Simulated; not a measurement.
# SrTiO3: response to strain

SrTiO3 is deformed so: equal xx and yy strain of +2 %. What stress and forces result, by LAPW, PAW and all-electron datasets made for the crystal?

Computed with an electronic-structure code (DFT PBEsol, scalar-relativistic, unless a step's input says otherwise).

**1. The starting structure**

The structure is cubic, space group Pm-3m (No. 221). Conventional cell: a = 3.905 Å, b = 3.905 Å, c = 3.905 Å, α = 90.00°, β = 90.00°, γ = 90.00°. Sr (site symmetry m-3m) has 12 O at 2.76 Å as nearest neighbours. Ti (site symmetry m-3m) has 6 O at 1.95 Å as nearest neighbours. O (site symmetry 4/mmm) is surrounded by 2 Ti at 1.95 Å and 4 Sr at 2.76 Å.

As a file:

```cif
data_structure
_symmetry_space_group_name_H-M 'Pm-3m'
_symmetry_Int_Tables_number 221
_cell_length_a 3.9050
_cell_length_b 3.9050
_cell_length_c 3.9050
_cell_angle_alpha 90.000
_cell_angle_beta 90.000
_cell_angle_gamma 90.000
_cell_volume 59.55
loop_
_atom_site_label
_atom_site_type_symbol
_atom_site_symmetry_multiplicity
_atom_site_Wyckoff_symbol
_atom_site_fract_x
_atom_site_fract_y
_atom_site_fract_z
_atom_site_occupancy
Sr1 Sr 1 a 0.00000 0.00000 0.00000 1
Ti1 Ti 1 b 0.50000 0.50000 0.50000 1
O1 O 3 c 0.00000 0.50000 0.50000 1
```

The file gives the conventional cell by its symmetry; the runs use the cell typed in the input.

Atoms are numbered in the order of the input: Sr1, Ti2, O3, O4, O5.

**2. The deformed structure**

Space group Pm-3m before, P4/mmm after.

**3. LAPW, all electrons**

input.yaml

```yaml
crystal:
  lattice:
    - [3.9831, 0.0, 0.0]
    - [0.0, 3.9831, 0.0]
    - [0.0, 0.0, 3.905]
  atoms:
    - { symbol: Sr, position: [0.0, 0.0, 0.0] }
    - { symbol: Ti, position: [0.5, 0.5, 0.5] }
    - { symbol: O, position: [0.0, 0.5, 0.5] }
    - { symbol: O, position: [0.5, 0.0, 0.5] }
    - { symbol: O, position: [0.5, 0.5, 0.0] }
kpoints:
  mp_grid: { grid: [7, 7, 7] }
  band_path:
    path:
      - [0.0, 0.0, 0.0]
      - [0.0, 0.5, 0.0]
      - [0.5, 0.5, 0.0]
      - [0.0, 0.0, 0.0]
      - [0.0, 0.0, 0.5]
      - [0.0, 0.5, 0.5]
      - [0.5, 0.5, 0.5]
      - [0.0, 0.0, 0.5]
      - [0.0, 0.5, 0.0]
    npoints: 5
scf:
  occupations: { method: fermi_dirac, width: 0.05 }
hamiltonian:
  xc: pbesol
  pseudopotentials: { kind: all_electron, lapw: { basis_error: 0.001 } }
output:
  forces: true
  stress: true
  eigenvalues: true
```

On the command line:

```bash
dft run input.yaml --threads 2 --pin off --max-ram 8192MiB --backend cpu --events-out ev --progress --plain --runs-dir out
```

Standard output:

```text
LAPW: plane waves up to 10.332 Å⁻¹, error target 1.0e-3 eV per atom; small_component_spin mean_spin; O in spheres of 0.910 Å, 8 of its electrons in bands, Dirac shells []; Ti in spheres of 1.043 Å, 20 of its electrons in bands, Dirac shells []; Sr in spheres of 1.043 Å, 28 of its electrons in bands, Dirac shells []
Engine: dft
Pseudopotentials: kind: all_electron
Pseudopotential: Sr, LAPW, valence charge 28, Koelling and Harmon's equation, gaussian nucleus
Pseudopotential: Ti, LAPW, valence charge 20, Koelling and Harmon's equation, gaussian nucleus
Pseudopotential: O, LAPW, valence charge 8, Koelling and Harmon's equation, gaussian nucleus
Functional definition: PBEsol
  exchange = pbesol_x
  correlation = pbesol_c
Crystal: 5 atoms, lattice volume = 61.953 Å³
Basis set: ecut = 406.7129154087227 eV, 1173 PW (Γ), exchange–correlation at level 2
Bands: 44, of which v1, the nominal top of the filled ones, is band 36 counted from 1 (35 counted from 0)
Symmetry: 16 space group operations
Space group: P4/mmm (ITA 123), of the structure as read, at distance tolerance 4.0e-5 Å
k-points: 40 of 343
Non-local potential: Sr, projectors of the file, none
Non-local potential: Ti, projectors of the file, none
Non-local potential: O, projectors of the file, none
Initial density: superposition of atomic densities (chi_scale 0.1, normalization cell, long waves kept (reshape's long-wave potential 0.00 eV rms))
Initial wavefunctions: plane waves of lowest kinetic energy (no species holds an atomic orbital)
Functional: x = pbesol(κ = 0.804, μ = 0.12345679012345678), c = pbesol(β = 0.046)
iter 1 solved again at ethr=1.76e-2 eV; its pass at ethr=1.00e-1 eV (dr2=1.26e1 eV) is discarded
SCF iter   1: F=—  HF=-115814.433190 eV  |F-HF|=—  |Δ(HF+E_count)|=         —  Δρ=1.33e-1  dr2=1.26e1  ethr=1.76e-2  ⟨swp⟩=2.0  Hψ=11026  notcnv=0
preconditioner: auto → Resta (q_TF=auto, 2.797 Å⁻¹)  ε∞=3.1  [insulator: Δε(μ)=5.809 eV  Ē_g=19.920 eV  σ=0.050 eV  W_gap=1.00  n_scr=26 (ndim 8)  ℏωp=29.1 eV  f_vac=0.000  D(μ)=0.00/eV (n_scr^D=0)  ε∞_Penn≈3.1]
SCF iter   2: F=—  HF=-115810.851514 eV  |F-HF|=—  |Δ(HF+E_count)|=    3.58e0  Δρ=8.95e-2  dr2=7.12e0  ethr=1.75e-2  ⟨swp⟩=3.0  Hψ=5586  notcnv=0
preconditioner: auto → Kerker (q_TF=auto, 2.797 Å⁻¹)  [metal: Δε(μ)=0.052 eV  Ē_g=12.128 eV  σ=0.050 eV  W_gap=0.25  n_scr=26 (ndim 8)  ℏωp=25.8 eV  f_vac=0.000  D(μ)=1.64/eV (n_scr^D=6)]
SCF iter   3: F=—  HF=-115809.097203 eV  |F-HF|=—  |Δ(HF+E_count)|=    1.75e0  Δρ=4.96e-2  dr2=1.88e0  ethr=9.89e-3  ⟨swp⟩=3.0  Hψ=5147  notcnv=0
SCF iter   4: F=—  HF=-115808.654806 eV  |F-HF|=—  |Δ(HF+E_count)|=   4.42e-1  Δρ=2.13e-2  dr2=3.93e-1  ethr=2.62e-3  ⟨swp⟩=2.1  Hψ=5311  notcnv=0
SCF iter   5: F=—  HF=-115808.684205 eV  |F-HF|=—  |Δ(HF+E_count)|=         —  Δρ=1.81e-2  dr2=3.19e-1  ethr=5.46e-4  ⟨swp⟩=3.0  Hψ=5612  notcnv=0
the basis was enlarged: its passes take 2.0 MiB over the memory plan, 2 of 2 planned eigensolver slots
SCF iter   6: F=—  HF=-115808.591441 eV  |F-HF|=—  |Δ(HF+E_count)|=   9.28e-2  Δρ=5.97e-3  dr2=3.88e-2  ethr=4.42e-4  ⟨swp⟩=2.0  Hψ=5179  notcnv=0
SCF iter   7: F=—  HF=-115808.582815 eV  |F-HF|=—  |Δ(HF+E_count)|=   8.63e-3  Δρ=2.20e-3  dr2=6.15e-3  ethr=5.39e-5  ⟨swp⟩=2.0  Hψ=5361  notcnv=0
SCF iter   8: F=—  HF=-115808.581227 eV  |F-HF|=—  |Δ(HF+E_count)|=   1.59e-3  Δρ=1.08e-3  dr2=1.67e-3  ethr=8.53e-6  ⟨swp⟩=2.1  Hψ=5239  notcnv=0
SCF iter   9: F=—  HF=-115808.580935 eV  |F-HF|=—  |Δ(HF+E_count)|=   2.93e-4  Δρ=7.80e-4  dr2=6.24e-4  ethr=2.31e-6  ⟨swp⟩=2.0  Hψ=5241  notcnv=0
iter 10 solved again at ethr=7.39e-9 eV; its pass at ethr=8.66e-7 eV (dr2=5.32e-6 eV) is discarded
SCF iter  10: F=—  HF=-115808.580773 eV  |F-HF|=—  |Δ(HF+E_count)|=   1.62e-4  Δρ=8.57e-5  dr2=5.30e-6  ethr=7.39e-9  ⟨swp⟩=2.0  Hψ=8764  notcnv=0
SCF iter  11: F=—  HF=-115808.580770 eV  |F-HF|=—  |Δ(HF+E_count)|=   3.24e-6  Δρ=2.69e-5  dr2=5.32e-7  ethr=7.36e-9  ⟨swp⟩=2.2  Hψ=5211  notcnv=0
SCF iter  12: F=-115808.580770 eV  HF=-115808.580770 eV  |F-HF|=5.17e-8  |Δ(HF+E_count)|=   3.38e-7  Δρ=7.99e-6  dr2=7.19e-8  ethr=7.39e-10  ⟨swp⟩=3.0  Hψ=5321  notcnv=0
SCF 1 converged in 12 iterations: F = -115808.580770 eV  dr2 = 7.19e-8
NSCF: frozen V_eff on 41 k-points
SCF converged after 12 iterations
Free energy (F): -115808.580770 eV
Harris-Foulkes:  -115808.580770 eV  (|F-HF|=5.17e-8)
Internal energy: -115808.580770 eV  (E = F + TS)
E sigma→0 (E₀):  -115808.580770 eV
Fermi energy:    11.129940 eV
--- Per-component energies (eV) ---
  E_band       = -9900.149796
  E_kinetic    = 118564.651492
  E_xc         = -4610.577506
  E_electrostatic = -229762.654756  (all electrons and nuclei)
  E_smearing   = -0.000000  (= −TS)
  E_closure    = 0.000000  (closes the sum)
  E_atoms      = -115767.714495  (free atoms, spherical and without spin; not in F)
  Σ components = -115808.580770   (vs F -115808.580770, Δ=0.00e0)
  Basis errors (estimates in eV, not in F): energy 5.2e-4 per atom: plane waves 4.9e-4 (2.8e-4 summed), levels above the bands 8.3e-64, relativity 7.2e-8, radial functions 3.2e-5, core shells 6.8e-13; eigenvalues (radial functions only) 4.0e-6; not estimated: angular momenta, meshes, grids; target (lapw.basis_error) 1.0e-3; muffin-tin radii O 0.910 Å, Ti 1.043 Å, Sr 1.043 Å
--- Forces (eV/Å), atoms counted from 1 ---
  atom   1  Sr    -0.00000000     0.00000000     0.00000000
  atom   2  Ti     0.00000000     0.00000000     0.00000000
  atom   3  O      0.00000000     0.00000000     0.00000000
  atom   4  O     -0.00000000     0.00000000     0.00000000
  atom   5  O      0.00000000     0.00000000     0.00000000
  max |Σ_I F_I| component: 1.97e-30 eV/Å
--- Stress (GPa, compression-positive) ---
       -9.605668       0.000000       0.000000
        0.000000      -9.605668       0.000000
        0.000000       0.000000      -5.626667
  P = ⅓ Tr σ = -8.2793 GPa (-82.793 kbar)
--- Band table (eV; the first three rows and the last of 40) ---
  k-point 0: bands = ["-520.3261", "-492.0788", "-492.0410", "-492.0410", "-427.9253", "-427.9253", "-427.9159", "-314.6432", "-237.2437", "-237.2437", "-237.2437", "-109.4435", "-109.4433", "-109.4427", "-109.4424", "-109.4424", "-46.0466", "-22.4515", "-22.4094", "-22.3928", "-22.3928", "-6.9639", "-6.0261", "-5.9435", "-4.4689", "-4.4689", "-4.4436", "7.4030", "7.4030", "7.5027", "9.1061", "9.1061", "9.1753", "9.8755", "9.8755", "9.8901", "11.9881", "12.0202", "12.0202", "14.2721", "14.4166", "15.4343", "15.6098", "15.9508"]
  k-point 1: bands = ["-520.3261", "-492.0788", "-492.0410", "-492.0410", "-427.9253", "-427.9253", "-427.9159", "-314.6432", "-237.2437", "-237.2437", "-237.2437", "-109.4435", "-109.4433", "-109.4427", "-109.4424", "-109.4424", "-46.0463", "-22.4796", "-22.3923", "-22.3923", "-22.3906", "-6.9500", "-6.0480", "-5.9357", "-4.4599", "-4.4599", "-4.3164", "7.2126", "7.3946", "7.3946", "8.8316", "8.8316", "8.9956", "9.3127", "9.7544", "9.7544", "12.0191", "12.4748", "12.4748", "14.2742", "14.9591", "15.7757", "15.9702", "16.4597"]
  k-point 2: bands = ["-520.3261", "-492.0788", "-492.0410", "-492.0410", "-427.9253", "-427.9253", "-427.9159", "-314.6432", "-237.2437", "-237.2437", "-237.2437", "-109.4435", "-109.4433", "-109.4427", "-109.4424", "-109.4424", "-46.0457", "-22.5225", "-22.3910", "-22.3910", "-22.3681", "-7.0035", "-5.9518", "-5.9182", "-4.4397", "-4.4397", "-4.0786", "6.5327", "7.3915", "7.3915", "8.2959", "8.2959", "8.4143", "8.6371", "9.6015", "9.6015", "12.0909", "13.3051", "13.3051", "14.2782", "15.8368", "16.6220", "16.7733", "17.7678"]
  k-point 39: bands = ["-520.3261", "-492.0788", "-492.0410", "-492.0410", "-427.9253", "-427.9253", "-427.9159", "-314.6432", "-237.2437", "-237.2437", "-237.2437", "-109.4435", "-109.4432", "-109.4427", "-109.4424", "-109.4424", "-46.0431", "-22.4734", "-22.4420", "-22.4408", "-22.4002", "-5.8723", "-5.7413", "-5.7137", "-4.6575", "-4.6326", "-4.5350", "5.7578", "6.2174", "6.3768", "6.5123", "6.5927", "6.7243", "10.0845", "10.1210", "10.1915", "14.3359", "14.4337", "14.4423", "17.1445", "17.2172", "17.2287", "17.9610", "18.2632"]
```

Wall time 47 s (2 threads of Arm Neoverse V1, shared host); peak memory 0.62 GiB.

Result: pressure -8.28 GPa; gap 1.72 eV, indirect from A to Γ.

**4. PAW on the default files**

input.yaml

```yaml
crystal:
  lattice:
    - [3.9831, 0.0, 0.0]
    - [0.0, 3.9831, 0.0]
    - [0.0, 0.0, 3.905]
  atoms:
    - { symbol: Sr, position: [0.0, 0.0, 0.0] }
    - { symbol: Ti, position: [0.5, 0.5, 0.5] }
    - { symbol: O, position: [0.0, 0.5, 0.5] }
    - { symbol: O, position: [0.5, 0.0, 0.5] }
    - { symbol: O, position: [0.5, 0.5, 0.0] }
kpoints:
  mp_grid: { grid: [7, 7, 7] }
scf:
  occupations: { method: fermi_dirac, width: 0.05 }
hamiltonian:
  xc: pbesol
  pseudopotentials: { kind: paw }
output:
  forces: true
  stress: true
  eigenvalues: true
  efg: { contact_densities: true }
```

On the command line:

```bash
dft run input.yaml --threads 2 --pin off --max-ram 8192MiB --backend cpu --events-out ev --progress --plain --runs-dir out
```

Standard output:

```text
Sr: output.efg is read without spin–orbit coupling, which moves field gradients at and beside such atoms by some per cent and up to a factor of two; PAW files take it under magnetization.noncollinear and magnetization.spin_orbit
[... 1 set-up line as earlier in the session ...]
Pseudopotentials: kind: paw
Pseudopotential: Sr, paw, valence charge 10, recommended cutoff 420 eV (normal)
Pseudopotential: Ti, paw, valence charge 12, recommended cutoff 420 eV (normal)
Pseudopotential: O, paw, valence charge 6, recommended cutoff 420 eV (normal)
[... 3 set-up lines as earlier in the session ...]
Crystal: 5 atoms, lattice volume = 61.953 Å³
Basis set: ecut = 420 eV, 1229 PW (Γ), exchange–correlation on 54×54×54 points (8 copies of the dense FFT grid, shifted against one another)
Bands: 25, of which v1, the nominal top of the filled ones, is band 20 counted from 1 (19 counted from 0)
[... 2 set-up lines as earlier in the session ...]
k-points: 40 of 343
Non-local potential: Sr, projectors of the file, l = 0: 3, l = 1: 2, l = 2: 2
Non-local potential: Ti, projectors of the file, l = 0: 3, l = 1: 2, l = 2: 3, l = 3: 1
Non-local potential: O, projectors of the file, l = 0: 2, l = 1: 2, l = 2: 1
PAW form: soft (Blöchl's): semilocal exchange-correlation on the pseudo side does not see the compensation charge
PAW frozen core: Sr, regenerated for the run's functional, and the local potential with it (the file was generated under x = pbe(κ = 0.804, μ = 0.2195149727645171), c = pbe(β = 0.06672455060314922))
PAW frozen core: Ti, regenerated for the run's functional, and the local potential with it (the file was generated under x = pbe(κ = 0.804, μ = 0.2195149727645171), c = pbe(β = 0.06672455060314922))
PAW frozen core: O, regenerated for the run's functional, and the local potential with it (the file was generated under x = pbe(κ = 0.804, μ = 0.2195149727645171), c = pbe(β = 0.06672455060314922))
PAW one-centre angular grid: Sr, 110 points (default); XC on 64 Gauss nodes
PAW one-centre angular grid: Ti, 590 points (default); XC on 64 Gauss nodes
PAW one-centre angular grid: O, 110 points (default); XC on 64 Gauss nodes
Initial density: superposition of atomic densities (neutral atoms: chi_scale 0, normalization atom), corrected by the library's trained network
Initial wavefunctions: pseudopotential atomic-orbital guess
[... 1 set-up line as earlier in the session ...]
SCF iter   1: F=—  HF=-7657.182315 eV  |F-HF|=—  |Δ(HF+E_count)|=         —  Δρ=1.71e-2  dr2=1.57e-1  ethr=1.77e-3  ⟨swp⟩=7.0  Hψ=5135  notcnv=0
preconditioner: auto → Resta (q_TF=auto, 2.536 Å⁻¹)  ε∞=5.7  [insulator: Δε(μ)=1.603 eV  Ē_g=11.898 eV  σ=0.050 eV  W_gap=1.00  n_scr=18 (ndim 8)  ℏωp=25.8 eV  f_vac=0.000  D(μ)=0.00/eV (n_scr^D=0)  ε∞_Penn≈5.7]
SCF iter   2: F=—  HF=-7657.152091 eV  |F-HF|=—  |Δ(HF+E_count)|=   3.02e-2  Δρ=4.22e-3  dr2=1.32e-2  ethr=3.92e-4  ⟨swp⟩=2.0  Hψ=1764  notcnv=0  defer=25
SCF iter   3: F=—  HF=-7657.150173 eV  |F-HF|=—  |Δ(HF+E_count)|=   1.92e-3  Δρ=1.45e-3  dr2=1.54e-3  ethr=3.29e-5  ⟨swp⟩=2.3  Hψ=1334  notcnv=0  defer=25
SCF iter   4: F=—  HF=-7657.149964 eV  |F-HF|=—  |Δ(HF+E_count)|=   2.09e-4  Δρ=1.46e-4  dr2=6.84e-6  ethr=3.85e-6  ⟨swp⟩=1.6  Hψ=1044  notcnv=0  defer=25
SCF iter   5: F=—  HF=-7657.149712 eV  |F-HF|=—  |Δ(HF+E_count)|=   2.51e-4  Δρ=2.76e-5  dr2=2.86e-7  ethr=1.71e-8  ⟨swp⟩=2.0  Hψ=1754  notcnv=0  defer=25
SCF iter   6: F=-7657.149713 eV  HF=-7657.149713 eV  |F-HF|=2.29e-8  |Δ(HF+E_count)|=   4.21e-7  Δρ=6.39e-6  dr2=2.88e-8  ethr=2.50e-10  ⟨swp⟩=8.8  Hψ=4782  notcnv=0
SCF 1 converged in 6 iterations: F = -7657.149713 eV  dr2 = 2.88e-8
SCF converged after 6 iterations
Free energy (F): -7657.149713 eV
Harris-Foulkes:  -7657.149713 eV  (|F-HF|=2.29e-8)
Internal energy: -7657.149713 eV  (E = F + TS)
E sigma→0 (E₀):  -7657.149713 eV
Fermi energy:    10.186729 eV
--- Per-component energies (eV) ---
  E_band       = -230.200967
  E_kinetic    = 1040.436500
  E_local      = -2431.138436  (includes V_loc(G=0)·N_el)
  E_nonlocal   = 351.094291
  E_hartree    = 845.050266
  E_xc         = -489.412667
  E_vxc        = -566.856461  (∫ρ·V_xc dr)
  E_paw        = -4120.431912  (= ΣΔE_a)
  E_vpaw       = -313.848290  (= ΣTr[D̂ρ^β])
  E_aug_tail   = 0.007445  (compensation charges beyond the density's cutoff)
  E_ewald      = -2853.134794
  E_core_change = 0.379595  (= ΣΔE_core)
  E_smearing   = -0.000000  (= −TS)
  E_closure    = -0.000000  (closes the sum)
  Σ components = -7657.149713   (vs F -7657.149713, Δ=0.00e0)
--- Forces (eV/Å), atoms counted from 1 ---
  atom   1  Sr     0.00000000    -0.00000000     0.00000000
  atom   2  Ti     0.00000000     0.00000000     0.00000000
  atom   3  O      0.00000000    -0.00000000     0.00000000
  atom   4  O      0.00000000     0.00000000     0.00000000
  atom   5  O      0.00000000    -0.00000000     0.00000000
  max |Σ_I F_I| component: 1.70e-29 eV/Å
--- Stress (GPa, compression-positive) ---
       -9.607089       0.000000       0.000000
        0.000000      -9.607089       0.000000
        0.000000       0.000000      -5.613236
  P = ⅓ Tr σ = -8.2758 GPa (-82.758 kbar)
--- PAW observables at the nuclei: V_zz in 10²¹ V/m², potentials from the cell's mean, atoms counted from 1 ---
  atom   1  Sr V_zz =    -0.202207   η = 0.0000   by run symmetry: allowed
            electrostatic potential = -5511.761885 V   contact ρ = 400378.565144 e/Å³
  atom   2  Ti V_zz =    -1.917628   η = 0.0000   by run symmetry: allowed
            electrostatic potential = -2528.071244 V   contact ρ = 56645.356691 e/Å³
  atom   3  O  V_zz =    +1.754524   η = 0.3748   by run symmetry: allowed
            electrostatic potential = -625.467891 V   contact ρ = 2143.673182 e/Å³
  atom   4  O  V_zz =    +1.754524   η = 0.3748   by run symmetry: allowed
            electrostatic potential = -625.467891 V   contact ρ = 2143.673182 e/Å³
  atom   5  O  V_zz =    +0.933661   η = 0.0000   by run symmetry: allowed
            electrostatic potential = -625.450901 V   contact ρ = 2143.758935 e/Å³
--- Band table (eV; the first three rows and the last of 40) ---
  k-point 0: bands = ["-46.9883", "-23.3972", "-23.3500", "-23.3327", "-23.3327", "-7.9097", "-6.9695", "-6.8869", "-5.4140", "-5.4140", "-5.3888", "6.4598", "6.4598", "6.5591", "8.1615", "8.1615", "8.2304", "8.9311", "8.9311", "8.9460", "11.0476", "11.0795", "11.0795", "13.3328", "13.4774"]
  k-point 1: bands = ["-46.9880", "-23.4234", "-23.3328", "-23.3321", "-23.3321", "-7.8956", "-6.9915", "-6.8792", "-5.4050", "-5.4050", "-5.2616", "6.2697", "6.4516", "6.4516", "7.8873", "7.8873", "8.0513", "8.3687", "8.8104", "8.8104", "11.0785", "11.5332", "11.5332", "13.3348", "14.0186"]
  k-point 2: bands = ["-46.9875", "-23.4651", "-23.3308", "-23.3308", "-23.3110", "-7.9487", "-6.8956", "-6.8617", "-5.3847", "-5.3847", "-5.0238", "5.5900", "6.4480", "6.4480", "7.3517", "7.3517", "7.4702", "7.6930", "8.6576", "8.6576", "11.1502", "12.3618", "12.3618", "13.3387", "14.8940"]
  k-point 39: bands = ["-46.9853", "-23.4126", "-23.3810", "-23.3796", "-23.3456", "-6.8164", "-6.6852", "-6.6577", "-5.6025", "-5.5775", "-5.4800", "4.8160", "5.2738", "5.4332", "5.5681", "5.6485", "5.7801", "9.1389", "9.1752", "9.2457", "13.3901", "13.4876", "13.4961", "16.2015", "16.2740"]
```

Run time: 3.4 s. Hardware: 2 threads of Arm Neoverse V1, shared host; peak memory 0.41 GiB.

Result: pressure -8.28 GPa; gap on the k mesh 1.80 eV (an odd mesh misses the zone boundary); Vzz Sr1 -0.20 (η = 0.00), Ti2 -1.92 (η = 0.00), O3 1.75 (η = 0.37), O5 0.93 (η = 0.00) (10²¹ V/m²).

(Part 1 of 2 ends here.)
